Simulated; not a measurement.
**BN: a listed cell, distorted in several ways**

Aim: see how energy, forces, stress and gap of BN answer to further strains and shifts, swapped elements, other functionals. Nothing is relaxed unless a step says so.

Program: an electronic-structure code. Level of theory: DFT PBE, scalar-relativistic, plane waves, PAW. These are calculated values, not measurements.

### 1 The starting structure

The structure is orthorhombic, space group Fmm2 (No. 42). The conventional cell has a = 2.503 Å, b = 6.991 Å, c = 4.332 Å, α = 90.00°, β = 90.00°, γ = 90.00°. B (site symmetry mm2) is surrounded by 3 N at 1.44 Å. Around N (site symmetry mm2) lie 3 B at 1.44 Å.

As a file:

```
CELL_PARAMETERS angstrom
0.00000 3.49532 2.16609
1.25163 0.00000 2.16609
1.25163 3.49532 0.00000
ATOMIC_POSITIONS crystal
B 0.00005 0.00005 0.99995
N 0.66665 0.66665 0.33335
```

The structure comes from the Materials Project (structure only).

### 2 One element swapped, cell strained: N → As, first probe

What differs from the listed cell: As takes all sites of N, and lengths are scaled by 1.186 as a first guess of the size; strain xx, yy, zz, yz, xz, xy = +0.5, +0.5, +0.5, +0.0, +0.0, +0.0 %.

The input, input.yaml:

```yaml
crystal:
  lattice:
    - [0.0, 4.1667353324, 2.5821783615]
    - [1.4920596443, 0.0, 2.5821783615]
    - [1.4920596443, 4.1667353324, 0.0]
  atoms:
    - { symbol: B, position: [4.865e-05, 4.865e-05, 0.99995135] }
    - { symbol: As, position: [0.66665134, 0.66665134, 0.33334866] }
basis:
  ecutwfc: 420
kpoints:
  mp_grid: { grid: [8, 8, 8] }
hamiltonian:
  xc: pbe
scf:
  occupations: { method: gaussian, width: 0.1 }
output:
  forces: true
  stress: true
  eigenvalues: true
```

The program printed, shortened:

```text
Warning: RAYON_NUM_THREADS=1 ignored (pool sized by the plan → 1); use --threads N
[...]
Pseudopotentials: kind: paw
Pseudopotential: B, paw, valence charge 3, recommended cutoff 420 eV (normal), B.paw
Pseudopotential: As, paw, valence charge 15, recommended cutoff 420 eV (normal), As.paw
Functional definition: PBE
[...]
Crystal: 2 atoms, lattice volume = 32.107 Å³
Basis set: ecut = 420 eV, 625 PW (Γ), exchange–correlation on 72×40×60 points (8 copies of the dense FFT grid, shifted against one another)
Bands: 13, of which v1, the nominal top of the filled ones, is band 9 counted from 1 (8 counted from 0)
Symmetry: 4 space group operations
Space group: Fmm2 (ITA 42), of the structure as read, at distance tolerance 3.2e-5 Å
k-points: 95 of 512 (time reversal used)
[...]
SCF iter   1: F=—  HF=-5009.334496 eV  |F-HF|=—  |Δ(HF+E_count)|=         —  Δρ=4.36e-3  dr2=9.38e-3  ethr=1.77e-3  ⟨swp⟩=4.9  Hψ=7262  notcnv=0
[...]
SCF iter   6: F=-5009.332164 eV  HF=-5009.332164 eV  |F-HF|=3.55e-9  |Δ(HF+E_count)|=   2.24e-7  Δρ=4.15e-6  dr2=2.46e-9  ethr=5.56e-10  ⟨swp⟩=5.8  Hψ=5920  notcnv=0
[...]
SCF converged after 6 iterations
Free energy (F): -5009.332164 eV
[...]
E sigma→0 (E₀):  -5009.332164 eV
Fermi energy:    8.560980 eV
[...]
--- Forces (eV/Å), atoms counted from 1 ---
  atom   1  B     -0.00000000     0.00000000     0.04516968
  atom   2  As    -0.00000000    -0.00000000    -0.04516767
[...]
--- Stress (GPa, compression-positive) ---
       88.647262       0.000000      -0.000000
        0.000000       0.383166      -0.000000
       -0.000000      -0.000000      89.081664
  P = ⅓ Tr σ = 59.3707 GPa (593.707 kbar)
--- Band table (eV; the first three rows and the last of 95) ---
  k-point 0: bands = ["-27.3531", "-27.3265", "-27.3264", "-27.2545", "-27.2541", "-7.8424", "3.1839", "7.2856", "7.2970", "10.6761", "14.6643", "14.7176", "17.4246"]
[...]
```

Run time: 1.3 s. Hardware: 1 thread of an x86-64 CPU, shared host; peak memory 0.39 GiB.

### 3 One element swapped, cell strained: N → As

Edit input.yaml of step 2 so:

```diff
@@ -11,3 +11,3 @@
 kpoints:
-  mp_grid: { grid: [8, 8, 8] }
+  mp_grid: { grid: [12, 12, 12] }
 hamiltonian:
@@ -15,3 +15,3 @@
 scf:
-  occupations: { method: gaussian, width: 0.1 }
+  occupations: { method: gaussian, width: 0.02 }
 output:
```

The program printed, shortened:

```text
Warning: RAYON_NUM_THREADS=1 ignored (pool sized by the plan → 1); use --threads N
[...]
[... 4 set-up lines as earlier in the session ...]
[...]
Crystal: 2 atoms, lattice volume = 32.107 Å³
Basis set: ecut = 420 eV, 625 PW (Γ), exchange–correlation on 72×40×60 points (8 copies of the dense FFT grid, shifted against one another)
Bands: 13, of which v1, the nominal top of the filled ones, is band 9 counted from 1 (8 counted from 0)
[... 2 set-up lines as earlier in the session ...]
k-points: 280 of 1728 (time reversal used)
[...]
SCF iter   1: F=—  HF=-5009.334478 eV  |F-HF|=—  |Δ(HF+E_count)|=         —  Δρ=4.17e-3  dr2=8.59e-3  ethr=1.77e-3  ⟨swp⟩=5.9  Hψ=22977  notcnv=0
[...]
SCF iter   6: F=-5009.332427 eV  HF=-5009.332427 eV  |F-HF|=3.41e-9  |Δ(HF+E_count)|=   2.71e-7  Δρ=4.07e-6  dr2=2.48e-9  ethr=5.56e-10  ⟨swp⟩=5.6  Hψ=17228  notcnv=0
[...]
SCF converged after 6 iterations
Free energy (F): -5009.332427 eV
[...]
E sigma→0 (E₀):  -5009.332427 eV
Fermi energy:    8.459342 eV
[...]
--- Forces (eV/Å), atoms counted from 1 ---
  atom   1  B     -0.00000000     0.00000000     0.01954860
  atom   2  As    -0.00000000    -0.00000000    -0.01954739
[...]
--- Stress (GPa, compression-positive) ---
       88.859613       0.000000      -0.000000
        0.000000       0.376071      -0.000000
       -0.000000      -0.000000      88.941518
  P = ⅓ Tr σ = 59.3924 GPa (593.924 kbar)
--- Band table (eV; the first three rows and the last of 280) ---
  k-point 0: bands = ["-27.3502", "-27.3249", "-27.3248", "-27.2517", "-27.2516", "-7.8432", "3.1832", "7.2840", "7.2935", "10.6763", "14.6628", "14.7175", "17.4231"]
[...]
```

Wall time 3.9 s (1 thread of an x86-64 CPU, shared host); peak memory 0.47 GiB.

### 4 Functional and cell changed: r2SCAN

Against the listed cell: strain xx, yy, zz, yz, xz, xy = -2.3, -2.3, -2.3, +0.0, +0.0, +0.0 %.

The input, input.yaml:

```yaml
crystal:
  lattice:
    - [0.0, 3.4139448775, 2.1156646359]
    - [1.2224941047, 0.0, 2.1156646359]
    - [1.2224941047, 3.4139448775, 0.0]
  atoms:
    - { symbol: B, position: [4.865e-05, 4.865e-05, 0.99995135] }
    - { symbol: "N", position: [0.66665134, 0.66665134, 0.33334866] }
basis:
  ecutwfc: 500
kpoints:
  mp_grid: { grid: [12, 12, 12] }
hamiltonian:
  xc: r2scan
scf:
  occupations: { method: gaussian, width: 0.02 }
output:
  forces: true
  stress: true
  eigenvalues: true
```

The program printed, shortened:

```text
Warning: RAYON_NUM_THREADS=1 ignored (pool sized by the plan → 1); use --threads N
[...]
[... 1 set-up line as earlier in the session ...]
Pseudopotential: B, paw, valence charge 3, recommended cutoff 500 eV (meta_gga), B.paw
Pseudopotential: N, paw, valence charge 5, recommended cutoff 500 eV (meta_gga), N.paw
Functional definition: r2SCAN
[...]
Crystal: 2 atoms, lattice volume = 17.660 Å³
Basis set: ecut = 500 eV, 467 PW (Γ), exchange–correlation on 120×72×108 points (64 copies of the dense FFT grid, shifted against one another)
Bands: 8, of which v1, the nominal top of the filled ones, is band 4 counted from 1 (3 counted from 0)
[... 1 set-up line as earlier in the session ...]
Space group: Fmm2 (ITA 42), of the structure as read, at distance tolerance 2.6e-5 Å
k-points: 280 of 1728 (time reversal used)
[...]
SCF iter   1: F=—  HF=-543.983535 eV  |F-HF|=—  |Δ(HF+E_count)|=         —  Δρ=8.49e-3  dr2=9.33e-3  dr2_τ=4.10e-1  ethr=1.77e-3  ⟨swp⟩=5.4  Hψ=16015  notcnv=0
[...]
SCF iter   7: F=-544.054059 eV  HF=-544.054059 eV  |F-HF|=7.01e-11  |Δ(HF+E_count)|=   1.98e-8  Δρ=5.48e-6  dr2=2.81e-9  dr2_τ=1.04e-10  ethr=1.25e-9  ⟨swp⟩=4.0  Hψ=6710  notcnv=0
[...]
SCF converged after 7 iterations
Free energy (F): -544.054059 eV
[...]
E sigma→0 (E₀):  -544.054059 eV
Fermi energy:    6.917653 eV
[...]
--- Forces (eV/Å), atoms counted from 1 ---
  atom   1  B      0.00000000     0.00000000     0.01152709
  atom   2  N      0.00000000    -0.00000000    -0.01152800
[...]
--- Stress (GPa, compression-positive) ---
       27.336340       0.000000      -0.000000
        0.000000       0.370503       0.000000
       -0.000000       0.000000      27.294288
  P = ⅓ Tr σ = 18.3337 GPa (183.337 kbar)
--- Band table (eV; the first three rows and the last of 280) ---
  k-point 0: bands = ["-14.6035", "-0.1875", "3.3607", "3.3695", "10.0083", "17.6668", "17.7391", "19.8281"]
[...]
```

Run time: 4 s. Hardware: 1 thread of an x86-64 CPU, shared host; peak memory 0.45 GiB.

### 5 One element swapped, cell strained: B → Ga, first probe

Against the listed cell: Ga takes all sites of B, and lengths are scaled by 1.147 as a first guess of the size; strain xx, yy, zz, yz, xz, xy = -1.2, -1.2, -1.2, +0.0, +0.0, +0.0 %.

The input, input.yaml:

```yaml
crystal:
  lattice:
    - [0.0, 3.9599887089, 2.4540548752]
    - [1.418026074, 0.0, 2.4540548752]
    - [1.418026074, 3.9599887089, 0.0]
  atoms:
    - { symbol: Ga, position: [4.865e-05, 4.865e-05, 0.99995135] }
    - { symbol: "N", position: [0.66665134, 0.66665134, 0.33334866] }
basis:
  ecutwfc: 420
kpoints:
  mp_grid: { grid: [8, 8, 8] }
hamiltonian:
  xc: pbe
scf:
  occupations: { method: gaussian, width: 0.1 }
output:
  forces: true
  stress: true
  eigenvalues: true
```

The program printed, shortened:

```text
[...]
SCF converged after 6 iterations
Free energy (F): -4164.946571 eV
[...]
E sigma→0 (E₀):  -4164.946571 eV
Fermi energy:    8.436184 eV
[...]
--- Forces (eV/Å), atoms counted from 1 ---
  atom   1  Ga    -0.00000000     0.00000000     0.04369750
  atom   2  N      0.00000000     0.00000000    -0.04369588
[...]
--- Stress (GPa, compression-positive) ---
      120.147897      -0.000000       0.000000
       -0.000000       0.170378       0.000000
        0.000000       0.000000     120.005443
  P = ⅓ Tr σ = 80.1079 GPa (801.079 kbar)
--- Band table (eV; the first three rows and the last of 95) ---
  k-point 0: bands = ["-10.7752", "-7.0438", "-7.0436", "-5.9807", "-5.9786", "-5.4345", "3.1889", "7.5151", "7.5208", "9.3401", "16.7089", "17.8621", "21.0552"]
[...]
```

It took 1.2 s on 1 thread of an x86-64 CPU, shared host; peak memory 0.37 GiB.

### 6 One element swapped, cell strained: B → Ga

Edit input.yaml of step 5 so:

```diff
@@ -11,3 +11,3 @@
 kpoints:
-  mp_grid: { grid: [8, 8, 8] }
+  mp_grid: { grid: [12, 12, 12] }
 hamiltonian:
@@ -15,3 +15,3 @@
 scf:
-  occupations: { method: gaussian, width: 0.1 }
+  occupations: { method: gaussian, width: 0.02 }
 output:
```

The program printed, shortened:

```text
Warning: RAYON_NUM_THREADS=1 ignored (pool sized by the plan → 1); use --threads N
[...]
[... 1 set-up line as earlier in the session ...]
Pseudopotential: Ga, paw, valence charge 13, recommended cutoff 420 eV (normal), Ga.paw
Pseudopotential: N, paw, valence charge 5, recommended cutoff 420 eV (normal), N.paw
[... 1 set-up line as earlier in the session ...]
[...]
Crystal: 2 atoms, lattice volume = 27.561 Å³
Basis set: ecut = 420 eV, 541 PW (Γ), exchange–correlation on 64×40×60 points (8 copies of the dense FFT grid, shifted against one another)
Bands: 13, of which v1, the nominal top of the filled ones, is band 9 counted from 1 (8 counted from 0)
[... 1 set-up line as earlier in the session ...]
Space group: Fmm2 (ITA 42), of the structure as read, at distance tolerance 3.0e-5 Å
k-points: 280 of 1728 (time reversal used)
[...]
SCF iter   1: F=—  HF=-4164.948369 eV  |F-HF|=—  |Δ(HF+E_count)|=         —  Δρ=6.38e-3  dr2=9.13e-3  ethr=1.77e-3  ⟨swp⟩=6.0  Hψ=21005  notcnv=0
[...]
SCF iter   6: F=-4164.946904 eV  HF=-4164.946904 eV  |F-HF|=4.15e-8  |Δ(HF+E_count)|=   1.73e-6  Δρ=1.36e-5  dr2=4.49e-8  ethr=5.56e-10  ⟨swp⟩=4.5  Hψ=19543  notcnv=0
[...]
SCF converged after 6 iterations
Free energy (F): -4164.946904 eV
[...]
E sigma→0 (E₀):  -4164.946904 eV
Fermi energy:    8.430160 eV
[...]
--- Forces (eV/Å), atoms counted from 1 ---
  atom   1  Ga    -0.00000000     0.00000000     0.04376783
  atom   2  N      0.00000000     0.00000000    -0.04376484
[...]
--- Stress (GPa, compression-positive) ---
      120.146494      -0.000000       0.000000
       -0.000000       0.168029       0.000000
        0.000000       0.000000     120.005915
  P = ⅓ Tr σ = 80.1068 GPa (801.068 kbar)
--- Band table (eV; the first three rows and the last of 280) ---
  k-point 0: bands = ["-10.7757", "-7.0444", "-7.0442", "-5.9811", "-5.9791", "-5.4348", "3.1886", "7.5144", "7.5201", "9.3399", "16.7086", "17.8618", "21.0548"]
[...]
```

It took 3.4 s on 1 thread of an x86-64 CPU, shared host; peak memory 0.45 GiB.

(Part 1 of 2 ends here.)
